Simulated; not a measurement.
# Rb2YAgCl6: normal modes, part 2 of 3

This session takes Rb2YAgCl6 and sets out to relax the cell and compute the harmonic modes.

DFT PBEsol, scalar-relativistic, plane waves, PAW. The steps go on from the part before.

**3. Full relaxation**

input.yaml reads:

```yaml
crystal:
  lattice:
    - [0.0, 5.386583, 5.386583]
    - [5.386583, 0.0, 5.386583]
    - [5.386583, 5.386583, 0.0]
  atoms:
    - { symbol: Rb, position: [0.75, 0.75, 0.75] }
    - { symbol: Rb, position: [0.25, 0.25, 0.25] }
    - { symbol: "Y", position: [0.5, 0.5, 0.5] }
    - { symbol: Ag, position: [0.0, 0.0, 0.0] }
    - { symbol: Cl, position: [0.744954, 0.255046, 0.255046] }
    - { symbol: Cl, position: [0.255046, 0.255046, 0.744954] }
    - { symbol: Cl, position: [0.255046, 0.744954, 0.744954] }
    - { symbol: Cl, position: [0.255046, 0.744954, 0.255046] }
    - { symbol: Cl, position: [0.744954, 0.255046, 0.744954] }
    - { symbol: Cl, position: [0.744954, 0.744954, 0.255046] }
basis:
  ecutwfc: 420
kpoints:
  mp_grid: { grid: [4, 4, 4] }
hamiltonian:
  xc: pbesol
scf:
  occupations: { method: gaussian, width: 0.02 }
output:
  forces: true
  stress: true
  eigenvalues: true
relax:
  adjacent_minimum: "off"
  f_tol: 0.005
  max_steps: 80
  cell: { stress_tol: 0.05 }
```

On the command line:

```bash
$ dft run input.yaml --threads 2 --pin off --max-ram 5120MiB --backend cpu --events-out ev --progress --plain --runs-dir out
```

Output:

```text
Warning: RAYON_NUM_THREADS=2 ignored (pool sized by the plan → 2); use --threads N
Engine: dft, aarch64-unknown-linux-gnu
[... 6 set-up lines as earlier in the session ...]
  exchange = pbesol_x
  correlation = pbesol_c
Crystal: 10 atoms, lattice volume = 312.586 Å³
Basis set: ecut = 420 eV, 6183 PW (Γ), exchange–correlation on 108×108×108 points (8 copies of the dense FFT grid, shifted against one another)
Bands: 55, of which v1, the nominal top of the filled ones, is band 45 counted from 1 (44 counted from 0)
Symmetry: 48 space group operations
Space group: Fm-3m (ITA 225), of the structure as read, at distance tolerance 6.8e-5 Å
k-points: 8 of 64
Non-local potential: Rb, projectors of the file, l = 0: 3, l = 1: 2, l = 2: 2
Non-local potential: Y, projectors of the file, l = 0: 3, l = 1: 2, l = 2: 2, l = 3: 1
Non-local potential: Ag, projectors of the file, l = 0: 3, l = 1: 2, l = 2: 2, l = 3: 1
Non-local potential: Cl, projectors of the file, l = 0: 2, l = 1: 2, l = 2: 2
PAW form: soft (Blöchl's): semilocal exchange-correlation on the pseudo side does not see the compensation charge
PAW frozen core: Rb, regenerated for the run's functional, and the local potential with it (the file was generated under x = pbe(κ = 0.804, μ = 0.2195149727645171), c = pbe(β = 0.06672455060314922))
PAW frozen core: Y, regenerated for the run's functional, and the local potential with it (the file was generated under x = pbe(κ = 0.804, μ = 0.2195149727645171), c = pbe(β = 0.06672455060314922))
PAW frozen core: Ag, regenerated for the run's functional, and the local potential with it (the file was generated under x = pbe(κ = 0.804, μ = 0.2195149727645171), c = pbe(β = 0.06672455060314922))
PAW frozen core: Cl, regenerated for the run's functional, and the local potential with it (the file was generated under x = pbe(κ = 0.804, μ = 0.2195149727645171), c = pbe(β = 0.06672455060314922))
PAW one-centre angular grid: Rb, 110 points (default); XC on 64 Gauss nodes
PAW one-centre angular grid: Y, 590 points (default); XC on 64 Gauss nodes
PAW one-centre angular grid: Ag, 590 points (default); XC on 64 Gauss nodes
PAW one-centre angular grid: Cl, 110 points (default); XC on 64 Gauss nodes
Initial density: superposition of atomic densities (neutral atoms: chi_scale 0, normalization atom), corrected by the library's trained network
Initial wavefunctions: pseudopotential atomic-orbital guess
Functional: x = pbesol(κ = 0.804, μ = 0.12345679012345678), c = pbesol(β = 0.046)
SCF iter   1: F=—  HF=-24134.097083 eV  |F-HF|=—  |Δ(HF+E_count)|=         —  Δρ=4.11e-3  dr2=7.05e-2  ethr=1.77e-3  ⟨swp⟩=8.8  Hψ=1904  notcnv=0
preconditioner: auto → Resta (q_TF=auto, 2.217 Å⁻¹)  ε∞=3.7  [insulator: Δε(μ)=3.390 eV  Ē_g=10.642 eV  σ=0.020 eV  W_gap=1.00  n_scr=58 (ndim 8)  ℏωp=17.6 eV  f_vac=0.080  D(μ)=0.00/eV (n_scr^D=0)  ε∞_Penn≈3.7]
SCF iter   2: F=—  HF=-24134.080667 eV  |F-HF|=—  |Δ(HF+E_count)|=   1.64e-2  Δρ=1.41e-3  dr2=8.48e-3  ethr=7.84e-5  ⟨swp⟩=2.8  Hψ=744  notcnv=0  defer=41
SCF iter   3: F=—  HF=-24134.079074 eV  |F-HF|=—  |Δ(HF+E_count)|=   1.59e-3  Δρ=5.61e-4  dr2=9.13e-4  ethr=9.42e-6  ⟨swp⟩=2.0  Hψ=675  notcnv=0  defer=42
SCF iter   4: F=—  HF=-24134.079090 eV  |F-HF|=—  |Δ(HF+E_count)|=   1.65e-5  Δρ=1.88e-4  dr2=1.26e-4  ethr=1.01e-6  ⟨swp⟩=2.0  Hψ=750  notcnv=0  defer=42
SCF iter   5: F=—  HF=-24134.079121 eV  |F-HF|=—  |Δ(HF+E_count)|=   3.03e-5  Δρ=4.12e-5  dr2=5.51e-6  ethr=1.40e-7  ⟨swp⟩=2.0  Hψ=582  notcnv=0  defer=42
SCF iter   6: F=—  HF=-24134.079012 eV  |F-HF|=—  |Δ(HF+E_count)|=   1.09e-4  Δρ=1.14e-5  dr2=4.64e-7  ethr=6.12e-9  ⟨swp⟩=2.0  Hψ=631  notcnv=0  defer=42
SCF iter   7: F=-24134.079012 eV  HF=-24134.079012 eV  |F-HF|=2.96e-8  |Δ(HF+E_count)|=   5.53e-7  Δρ=2.13e-6  dr2=3.00e-8  ethr=1.11e-10  ⟨swp⟩=12.0  Hψ=2206  notcnv=0
SCF 1 converged in 7 iterations: F = -24134.079012 eV  dr2 = 3.00e-8
relax step   1: F+E_penalty+E_count = -24134.07901239 eV  Δ(F+E_penalty+E_count) = +0.000e0 eV  max|allowed force component| = 3.776e-2 eV/Å  Δτ_max = 0.0000 Å  P = -1.843 GPa  Ω = 312.586 Å³  (7 SCF iters, dr2 threshold 1.00e-7 eV, accepted)
Crystal: 10 atoms, lattice volume = 297.838 Å³
Basis set: ecut = 420 eV, 5817 PW (Γ), exchange–correlation on 108×108×108 points (8 copies of the dense FFT grid, shifted against one another)
Initial density: handed on by an earlier stage of this run
Initial wavefunctions: those handed on with the density
iter 1 solved again at ethr=5.25e-5 eV; its pass at ethr=3.10e-3 eV (dr2=4.72e-2 eV) is discarded
SCF iter   1: F=—  HF=-24134.207684 eV  |F-HF|=—  |Δ(HF+E_count)|=         —  Δρ=2.17e-3  dr2=4.87e-2  ethr=5.25e-5  ⟨swp⟩=3.2  Hψ=2158  notcnv=0
preconditioner: auto → Resta (q_TF=auto, 2.235 Å⁻¹)  ε∞=3.8  [insulator: Δε(μ)=3.514 eV  Ē_g=10.825 eV  σ=0.020 eV  W_gap=1.00  n_scr=58 (ndim 8)  ℏωp=18.0 eV  f_vac=0.057  D(μ)=0.00/eV (n_scr^D=0)  ε∞_Penn≈3.8]
SCF iter   2: F=—  HF=-24134.194873 eV  |F-HF|=—  |Δ(HF+E_count)|=   1.28e-2  Δρ=7.55e-4  dr2=4.04e-3  ethr=5.25e-5  ⟨swp⟩=3.8  Hψ=788  notcnv=0
SCF iter   3: F=—  HF=-24134.193586 eV  |F-HF|=—  |Δ(HF+E_count)|=   1.29e-3  Δρ=3.29e-4  dr2=5.52e-4  ethr=4.49e-6  ⟨swp⟩=2.4  Hψ=681  notcnv=0
SCF iter   4: F=—  HF=-24134.193354 eV  |F-HF|=—  |Δ(HF+E_count)|=   2.32e-4  Δρ=1.02e-4  dr2=3.47e-5  ethr=6.14e-7  ⟨swp⟩=2.0  Hψ=672  notcnv=0
SCF iter   5: F=—  HF=-24134.193365 eV  |F-HF|=—  |Δ(HF+E_count)|=   1.10e-5  Δρ=6.91e-5  dr2=1.18e-5  ethr=3.86e-8  ⟨swp⟩=2.0  Hψ=800  notcnv=0
SCF iter   6: F=-24134.193365 eV  HF=-24134.193364 eV  |F-HF|=6.03e-7  |Δ(HF+E_count)|=   5.13e-7  Δρ=1.00e-5  dr2=2.88e-7  ethr=1.11e-9  ⟨swp⟩=6.4  Hψ=2148  notcnv=0
SCF 2 converged in 6 iterations: F = -24134.193365 eV  dr2 = 2.88e-7
relax step   2: F+E_penalty+E_count = -24134.19336482 eV  Δ(F+E_penalty+E_count) = -1.144e-1 eV  max|allowed force component| = 1.432e-1 eV/Å  Δτ_max = 0.0022 Å  P = -0.556 GPa  Ω = 297.838 Å³  energy of the carried Pulay correction = +4.045e-4 eV  (6 SCF iters, dr2 threshold 1.00e-6 eV, accepted)
Crystal: 10 atoms, lattice volume = 285.350 Å³
Basis set: ecut = 420 eV, 5601 PW (Γ), exchange–correlation on 108×108×108 points (8 copies of the dense FFT grid, shifted against one another)
iter 1 solved again at ethr=3.73e-5 eV; its pass at ethr=3.10e-3 eV (dr2=3.36e-2 eV) is discarded
SCF iter   1: F=—  HF=-24134.199789 eV  |F-HF|=—  |Δ(HF+E_count)|=         —  Δρ=2.34e-3  dr2=3.52e-2  ethr=3.73e-5  ⟨swp⟩=3.5  Hψ=2191  notcnv=0
preconditioner: auto → Resta (q_TF=auto, 2.251 Å⁻¹)  ε∞=3.8  [insulator: Δε(μ)=3.437 eV  Ē_g=10.928 eV  σ=0.020 eV  W_gap=1.00  n_scr=58 (ndim 8)  ℏωp=18.4 eV  f_vac=0.050  D(μ)=0.00/eV (n_scr^D=0)  ε∞_Penn≈3.8]
SCF iter   2: F=—  HF=-24134.191460 eV  |F-HF|=—  |Δ(HF+E_count)|=   8.33e-3  Δρ=9.18e-4  dr2=3.15e-3  ethr=3.73e-5  ⟨swp⟩=3.2  Hψ=772  notcnv=0
SCF iter   3: F=—  HF=-24134.190620 eV  |F-HF|=—  |Δ(HF+E_count)|=   8.39e-4  Δρ=3.72e-4  dr2=6.00e-4  ethr=3.50e-6  ⟨swp⟩=2.0  Hψ=573  notcnv=0
SCF iter   4: F=—  HF=-24134.190343 eV  |F-HF|=—  |Δ(HF+E_count)|=   2.78e-4  Δρ=2.02e-4  dr2=1.27e-4  ethr=6.67e-7  ⟨swp⟩=2.0  Hψ=672  notcnv=0
SCF iter   5: F=—  HF=-24134.190311 eV  |F-HF|=—  |Δ(HF+E_count)|=   3.13e-5  Δρ=5.58e-5  dr2=8.38e-6  ethr=1.42e-7  ⟨swp⟩=2.0  Hψ=800  notcnv=0
SCF iter   6: F=-24134.190313 eV  HF=-24134.190313 eV  |F-HF|=2.33e-7  |Δ(HF+E_count)|=   1.80e-6  Δρ=1.28e-5  dr2=3.67e-7  ethr=1.11e-9  ⟨swp⟩=6.8  Hψ=2275  notcnv=0
SCF 3 converged in 6 iterations: F = -24134.190313 eV  dr2 = 3.67e-7
relax step   3: F+E_penalty+E_count = -24134.19031332 eV  Δ(F+E_penalty+E_count) = +3.052e-3 eV  max|allowed force component| = 2.826e-1 eV/Å  Δτ_max = 0.0507 Å  P = +0.260 GPa  Ω = 285.350 Å³  energy of the carried Pulay correction = +7.625e-4 eV  (6 SCF iters, dr2 threshold 1.00e-6 eV, rejected (line search))
Crystal: 10 atoms, lattice volume = 291.583 Å³
Basis set: ecut = 420 eV, 5769 PW (Γ), exchange–correlation on 108×108×108 points (8 copies of the dense FFT grid, shifted against one another)
iter 1 solved again at ethr=1.13e-5 eV; its pass at ethr=3.10e-3 eV (dr2=1.02e-2 eV) is discarded
SCF iter   1: F=—  HF=-24134.219114 eV  |F-HF|=—  |Δ(HF+E_count)|=         —  Δρ=1.34e-3  dr2=1.03e-2  ethr=1.13e-5  ⟨swp⟩=2.9  Hψ=2147  notcnv=0
preconditioner: auto → Resta (q_TF=auto, 2.243 Å⁻¹)  ε∞=3.8  [insulator: Δε(μ)=3.559 eV  Ē_g=10.942 eV  σ=0.020 eV  W_gap=1.00  n_scr=58 (ndim 8)  ℏωp=18.2 eV  f_vac=0.055  D(μ)=0.00/eV (n_scr^D=0)  ε∞_Penn≈3.8]
SCF iter   2: F=—  HF=-24134.216691 eV  |F-HF|=—  |Δ(HF+E_count)|=   2.42e-3  Δρ=5.67e-4  dr2=1.10e-3  ethr=1.13e-5  ⟨swp⟩=2.9  Hψ=673  notcnv=0
SCF iter   3: F=—  HF=-24134.216387 eV  |F-HF|=—  |Δ(HF+E_count)|=   3.03e-4  Δρ=2.15e-4  dr2=2.09e-4  ethr=1.22e-6  ⟨swp⟩=2.1  Hψ=611  notcnv=0
SCF iter   4: F=—  HF=-24134.216327 eV  |F-HF|=—  |Δ(HF+E_count)|=   6.01e-5  Δρ=1.06e-4  dr2=4.14e-5  ethr=2.32e-7  ⟨swp⟩=2.0  Hψ=687  notcnv=0
SCF iter   5: F=—  HF=-24134.216317 eV  |F-HF|=—  |Δ(HF+E_count)|=   1.01e-5  Δρ=3.16e-5  dr2=3.05e-6  ethr=4.60e-8  ⟨swp⟩=2.0  Hψ=800  notcnv=0
SCF iter   6: F=—  HF=-24134.216216 eV  |F-HF|=—  |Δ(HF+E_count)|=   1.01e-4  Δρ=7.33e-6  dr2=1.50e-7  ethr=3.39e-9  ⟨swp⟩=2.0  Hψ=672  notcnv=0
SCF iter   7: F=—  HF=-24134.216216 eV  |F-HF|=—  |Δ(HF+E_count)|=   1.00e-7  Δρ=1.25e-6  dr2=3.79e-9  ethr=1.67e-10  ⟨swp⟩=2.0  Hψ=665  notcnv=0
SCF iter   8: F=-24134.216216 eV  HF=-24134.216216 eV  |F-HF|=3.64e-10  |Δ(HF+E_count)|=   9.69e-9  Δρ=1.99e-7  dr2=8.80e-11  ethr=1.00e-12  ⟨swp⟩=6.5  Hψ=2169  notcnv=0
SCF 4 converged in 8 iterations: F = -24134.216216 eV  dr2 = 8.80e-11
relax step   4: F+E_penalty+E_count = -24134.21621630 eV  Δ(F+E_penalty+E_count) = -2.285e-2 eV  max|allowed force component| = 2.387e-2 eV/Å  Δτ_max = 0.0183 Å  P = -0.122 GPa  Ω = 291.583 Å³  energy of the carried Pulay correction = +5.819e-4 eV  (8 SCF iters, accepted)
Crystal: 10 atoms, lattice volume = 290.132 Å³
iter 1 solved again at ethr=5.26e-7 eV; its pass at ethr=3.10e-3 eV (dr2=4.73e-4 eV) is discarded
SCF iter   1: F=—  HF=-24134.217324 eV  |F-HF|=—  |Δ(HF+E_count)|=         —  Δρ=2.32e-4  dr2=4.73e-4  ethr=5.26e-7  ⟨swp⟩=2.9  Hψ=2046  notcnv=0
preconditioner: auto → Resta (q_TF=auto, 2.245 Å⁻¹)  ε∞=3.8  [insulator: Δε(μ)=3.523 eV  Ē_g=10.938 eV  σ=0.020 eV  W_gap=1.00  n_scr=58 (ndim 8)  ℏωp=18.2 eV  f_vac=0.053  D(μ)=0.00/eV (n_scr^D=0)  ε∞_Penn≈3.8]
SCF iter   2: F=—  HF=-24134.217205 eV  |F-HF|=—  |Δ(HF+E_count)|=   1.19e-4  Δρ=8.30e-5  dr2=3.60e-5  ethr=5.25e-7  ⟨swp⟩=2.0  Hψ=619  notcnv=0
SCF iter   3: F=—  HF=-24134.217084 eV  |F-HF|=—  |Δ(HF+E_count)|=   1.21e-4  Δρ=3.74e-5  dr2=6.22e-6  ethr=4.00e-8  ⟨swp⟩=2.1  Hψ=629  notcnv=0
SCF iter   4: F=—  HF=-24134.217083 eV  |F-HF|=—  |Δ(HF+E_count)|=   1.26e-6  Δρ=2.33e-5  dr2=1.61e-6  ethr=6.91e-9  ⟨swp⟩=2.0  Hψ=792  notcnv=0
SCF iter   5: F=—  HF=-24134.217083 eV  |F-HF|=—  |Δ(HF+E_count)|=   3.65e-7  Δρ=5.07e-6  dr2=7.94e-8  ethr=1.79e-9  ⟨swp⟩=2.1  Hψ=799  notcnv=0
SCF iter   6: F=-24134.217083 eV  HF=-24134.217083 eV  |F-HF|=3.23e-9  |Δ(HF+E_count)|=   3.69e-8  Δρ=1.18e-6  dr2=3.01e-9  ethr=4.15e-11  ⟨swp⟩=6.9  Hψ=1841  notcnv=0
SCF 5 converged in 6 iterations: F = -24134.217083 eV  dr2 = 3.01e-9
relax step   5: F+E_penalty+E_count = -24134.21708262 eV  Δ(F+E_penalty+E_count) = -8.663e-4 eV  max|allowed force component| = 2.079e-3 eV/Å  Δτ_max = 0.0035 Å  P = +0.001 GPa  Ω = 290.132 Å³  energy of the carried Pulay correction = +6.237e-4 eV  (6 SCF iters, dr2 threshold 3.74e-8 eV, accepted)
Basis set: ecut = 420 eV, 5769 PW (Γ), exchange–correlation on 100×100×100 points (8 copies of the dense FFT grid, shifted against one another)
Initial wavefunctions: pseudopotential atomic-orbital guess (no wavefunctions were taken with the density)
iter 1 solved again at ethr=3.98e-7 eV; its pass at ethr=3.10e-3 eV (dr2=3.58e-4 eV) is discarded
SCF iter   1: F=—  HF=-24134.216504 eV  |F-HF|=—  |Δ(HF+E_count)|=         —  Δρ=5.16e-5  dr2=1.11e-6  ethr=3.98e-7  ⟨swp⟩=3.4  Hψ=3068  notcnv=0
preconditioner: auto → Resta (q_TF=auto, 2.245 Å⁻¹)  ε∞=3.8  [insulator: Δε(μ)=3.527 eV  Ē_g=10.942 eV  σ=0.020 eV  W_gap=1.00  n_scr=58 (ndim 8)  ℏωp=18.2 eV  f_vac=0.054  D(μ)=0.00/eV (n_scr^D=0)  ε∞_Penn≈3.8]
SCF iter   2: F=—  HF=-24134.216410 eV  |F-HF|=—  |Δ(HF+E_count)|=   9.44e-5  Δρ=2.48e-5  dr2=3.72e-7  ethr=1.23e-9  ⟨swp⟩=2.9  Hψ=877  notcnv=0
SCF iter   3: F=—  HF=-24134.216410 eV  |F-HF|=—  |Δ(HF+E_count)|=   3.07e-7  Δρ=8.95e-6  dr2=2.94e-8  ethr=4.13e-10  ⟨swp⟩=2.0  Hψ=734  notcnv=0
SCF iter   4: F=—  HF=-24134.216410 eV  |F-HF|=—  |Δ(HF+E_count)|=   4.90e-8  Δρ=4.47e-7  dr2=2.18e-10  ethr=3.27e-11  ⟨swp⟩=2.0  Hψ=800  notcnv=0
SCF iter   5: F=-24134.216410 eV  HF=-24134.216410 eV  |F-HF|=7.28e-12  |Δ(HF+E_count)|=  3.53e-10  Δρ=1.11e-7  dr2=3.17e-11  ethr=1.00e-12  ⟨swp⟩=7.6  Hψ=1707  notcnv=0
SCF 6 converged in 5 iterations: F = -24134.216410 eV  dr2 = 3.17e-11
relax step   6: F+E_penalty+E_count = -24134.21641049 eV  Δ(F+E_penalty+E_count) = +6.721e-4 eV  max|allowed force component| = 2.041e-3 eV/Å  Δτ_max = 0.0000 Å  P = +0.002 GPa  Ω = 290.132 Å³  stress off target by 1.63e-3 GPa  SCF on the basis re-selected at this cell (its energy is not comparable with the rows above)  (5 SCF iters)
basis re-selected at this cell: Δ(F+E_penalty+E_count) = +6.721e-4 eV, ΔP = +0.001 GPa vs the last step (what re-selecting the basis moved, of the pressure what is left beyond the Pulay correction that the steps carried, after the strain that the cell walked since its last selection, with what the two solves' SCF thresholds leave and, on support functions, any second-order correction that the steps lacked; it is no measure of the basis error at this ecutwfc). The dense FFT grid was sized anew with the basis: this SCF ran on 50×50×50 points, the steps before it on 54×54×54, so part of this shift can come from that change (see relax.cell in the input reference). This SCF's stress stands 1.63e-3 GPa from its target on what of the cell is left free (relax.cell.stress_tol is 5.00e-2 GPa) and its largest allowed force component is 2.04e-3 eV/Å (relax.f_tol is 5.00e-3 eV/Å): within both
SCF converged after 5 iterations
Free energy (F): -24134.216410 eV
Harris-Foulkes:  -24134.216410 eV  (|F-HF|=7.28e-12)
Internal energy: -24134.216410 eV  (E = F + TS)
E sigma→0 (E₀):  -24134.216410 eV
Fermi energy:    5.515898 eV
--- Per-component energies (eV) ---
  E_band       = -856.190190
  E_kinetic    = 2185.419578
  E_local      = -7632.863203  (includes V_loc(G=0)·N_el)
  E_nonlocal   = 660.294107
  E_hartree    = 2947.547910
  E_xc         = -1249.632966
  E_vxc        = -1433.027070  (∫ρ·V_xc dr)
  E_paw        = -15600.826821  (= ΣΔE_a)
  E_vpaw       = -531.109974  (= ΣTr[D̂ρ^β])
  E_aug_tail   = 0.000854  (compensation charges beyond the density's cutoff)
  E_ewald      = -5445.345315
  E_core_change = 1.189446  (= ΣΔE_core)
  E_smearing   = -0.000000  (= −TS)
  E_closure    = -0.000000  (closes the sum)
  Σ components = -24134.216410   (vs F -24134.216410, Δ=0.00e0)
--- Forces (eV/Å), atoms counted from 1 ---
  atom   1  Rb    -0.00000000     0.00000000     0.00000000
  atom   2  Rb    -0.00000000    -0.00000000    -0.00000000
  atom   3  Y      0.00000000    -0.00000000    -0.00000000
  atom   4  Ag     0.00000000    -0.00000000     0.00000000
  atom   5  Cl    -0.00204088     0.00000000    -0.00000000
  atom   6  Cl    -0.00000000    -0.00000000    -0.00204088
  atom   7  Cl     0.00204088     0.00000000     0.00000000
  atom   8  Cl    -0.00000000    -0.00204088    -0.00000000
  atom   9  Cl     0.00000000     0.00204088     0.00000000
  atom  10  Cl     0.00000000     0.00000000     0.00204088
  max |Σ_I F_I| component: 1.37e-17 eV/Å
--- Stress (GPa, compression-positive) ---
        0.001634      -0.000000      -0.000000
       -0.000000       0.001634      -0.000000
       -0.000000      -0.000000       0.001634
  P = ⅓ Tr σ = 0.0016 GPa (0.016 kbar)
--- Band table (eV; the first three rows and the last of 8) ---
  k-point 0: bands = ["-85.4003", "-48.9634", "-48.9634", "-48.9634", "-37.6344", "-21.7961", "-21.7934", "-17.7866", "-17.7866", "-17.7866", "-10.5395", "-10.1028", "-10.1028", "-10.0052", "-10.0052", "-10.0052", "-5.9194", "-5.9194", "-5.9194", "-5.8812", "-5.8812", "-5.8812", "-0.8541", "-0.0179", "-0.0179", "0.5040", "0.5040", "0.5040", "0.6731", "0.6731", "0.6731", "1.9503", "1.9503", "1.9503", "2.2221", "2.2221", "2.2221", "2.2421", "2.2421", "2.2421", "2.5572", "2.5572", "2.5572", "3.2265", "3.2265", "7.2792", "7.7436", "7.7436", "7.7436", "8.5314", "9.3181", "9.4243", "9.4243", "9.6646", "9.6646"]
  k-point 1: bands = ["-85.4003", "-48.9634", "-48.9634", "-48.9634", "-37.6344", "-21.7956", "-21.7937", "-17.7868", "-17.7866", "-17.7866", "-10.4795", "-10.1285", "-10.1285", "-10.0855", "-9.9811", "-9.9811", "-5.9082", "-5.9082", "-5.8924", "-5.8812", "-5.8812", "-5.8675", "-0.6093", "0.0895", "0.0895", "0.4548", "0.5519", "0.6065", "0.6065", "0.6296", "0.6296", "1.5758", "1.5758", "1.6424", "2.0199", "2.0199", "2.0285", "2.3894", "2.3942", "2.3942", "2.4385", "2.4385", "2.4619", "3.5215", "3.5215", "7.6869", "7.8217", "7.8217", "7.9435", "8.9023", "9.5580", "9.8023", "9.8023", "9.8246", "9.8246"]
  k-point 2: bands = ["-85.4003", "-48.9634", "-48.9634", "-48.9634", "-37.6344", "-21.7947", "-21.7947", "-17.7869", "-17.7866", "-17.7866", "-10.3745", "-10.2104", "-10.1477", "-10.1477", "-9.9635", "-9.9635", "-5.8897", "-5.8897", "-5.8884", "-5.8884", "-5.8599", "-5.8592", "-0.0689", "-0.0254", "0.2927", "0.2927", "0.4384", "0.4384", "0.8170", "0.9340", "0.9340", "0.9578", "1.0897", "1.0897", "1.9918", "1.9918", "2.1857", "2.1857", "2.1888", "2.2846", "2.4259", "2.5193", "2.5193", "3.7524", "3.7524", "7.7077", "7.8838", "7.8838", "8.8005", "9.2402", "9.5734", "9.7753", "9.7753", "10.5025", "10.5025"]
  k-point 7: bands = ["-85.4003", "-48.9634", "-48.9634", "-48.9634", "-37.6344", "-21.7947", "-21.7947", "-17.7867", "-17.7867", "-17.7867", "-10.3499", "-10.3078", "-10.1270", "-10.0170", "-10.0170", "-9.9966", "-5.8782", "-5.8782", "-5.8713", "-5.8699", "-5.8680", "-5.8673", "-0.3829", "-0.2973", "0.2405", "0.3486", "0.6031", "0.6031", "0.9242", "0.9242", "1.1250", "1.3050", "1.5922", "1.5922", "1.6252", "1.6252", "1.7030", "1.8102", "2.2217", "2.2217", "2.5939", "2.5939", "2.7396", "3.1422", "3.5571", "7.9306", "7.9456", "7.9456", "8.1735", "9.8123", "9.9887", "9.9887", "10.4191", "10.6582", "11.0538"]
--- Relaxed structure (5 steps of the walk, 4 accepted, 1 SCFs on fresh bases) ---
  F+E_penalty+E_count = -24134.21641049 eV   max|allowed force component| = 2.041e-3 eV/Å   (the final SCF, on the basis selected at the relaxed cell)
  cell:  # Å, volume = 290.1318 Å³
    - [2.547684899102901e-35, 5.2543833769512025, 5.2543833769512025]
    - [5.2543833769512025, 1.9107656296807381e-35, 5.2543833769512025]
    - [5.2543833769512025, 5.2543833769512025, -1.815226286719054e-34]
  atoms:
    - { symbol: Rb, position: [0.7499999999999999, 0.7499999999999999, 0.7499999999999999] }
    - { symbol: Rb, position: [0.24999999999999997, 0.24999999999999997, 0.24999999999999997] }
    - { symbol: Y, position: [0.49999999999999994, 0.49999999999999994, 0.49999999999999994] }
    - { symbol: Ag, position: [-6.440905026347128e-20, -1.8517601950748109e-19, 1.28818100526943e-19] }
    - { symbol: Cl, position: [0.7471838225889963, 0.2528161774110036, 0.25281617741100365] }
    - { symbol: Cl, position: [0.2528161774110036, 0.2528161774110036, 0.7471838225889963] }
    - { symbol: Cl, position: [0.2528161774110035, 0.7471838225889964, 0.7471838225889964] }
    - { symbol: Cl, position: [0.2528161774110036, 0.7471838225889963, 0.25281617741100365] }
    - { symbol: Cl, position: [0.7471838225889964, 0.2528161774110035, 0.7471838225889964] }
    - { symbol: Cl, position: [0.7471838225889964, 0.7471838225889964, 0.2528161774110035] }
```

It took 25 s on 2 threads of Arm Neoverse V2, shared host; peak memory 0.68 GiB.

The steps of the relaxation:

```
step  energy from step 1 (eV/cell)  largest force component (eV/Å)  pressure (GPa)  volume (Å³)
   1                        0.0000                          0.0378           -1.84       312.59
   2                       -0.1144                          0.1432           -0.56       297.84
   3                       -0.1113                          0.2826            0.26       285.35
   4                       -0.1372                          0.0239           -0.12       291.58
   5                       -0.1381                          0.0021            0.00       290.13
   6                       -0.1374                          0.0020            0.00       290.13
```

Step 1 is the start. Step 6 repeats the geometry before it on a plane-wave basis chosen anew for that cell, so its energy need not be comparable with the rows above. Step 3 was tried and not accepted.

Lengths and angles in the start's conventional setting:

|  | before | after | change |
| --- | --- | --- | --- |
| a (Å) | 10.773 | 10.509 | -2.5 % |
| b (Å) | 10.773 | 10.509 | -2.5 % |
| c (Å) | 10.773 | 10.509 | -2.5 % |
| volume (Å³/atom) | 31.26 | 29.01 | -7.2 % |
| shortest distance (Å) | 2.639 | 2.598 | -1.6 % |
| space group (0.01 Å) | Fm-3m | Fm-3m | same |

The run keeps the 48 symmetry operations of the start, so it could not have lowered the symmetry.

[end of part 2 of 3]
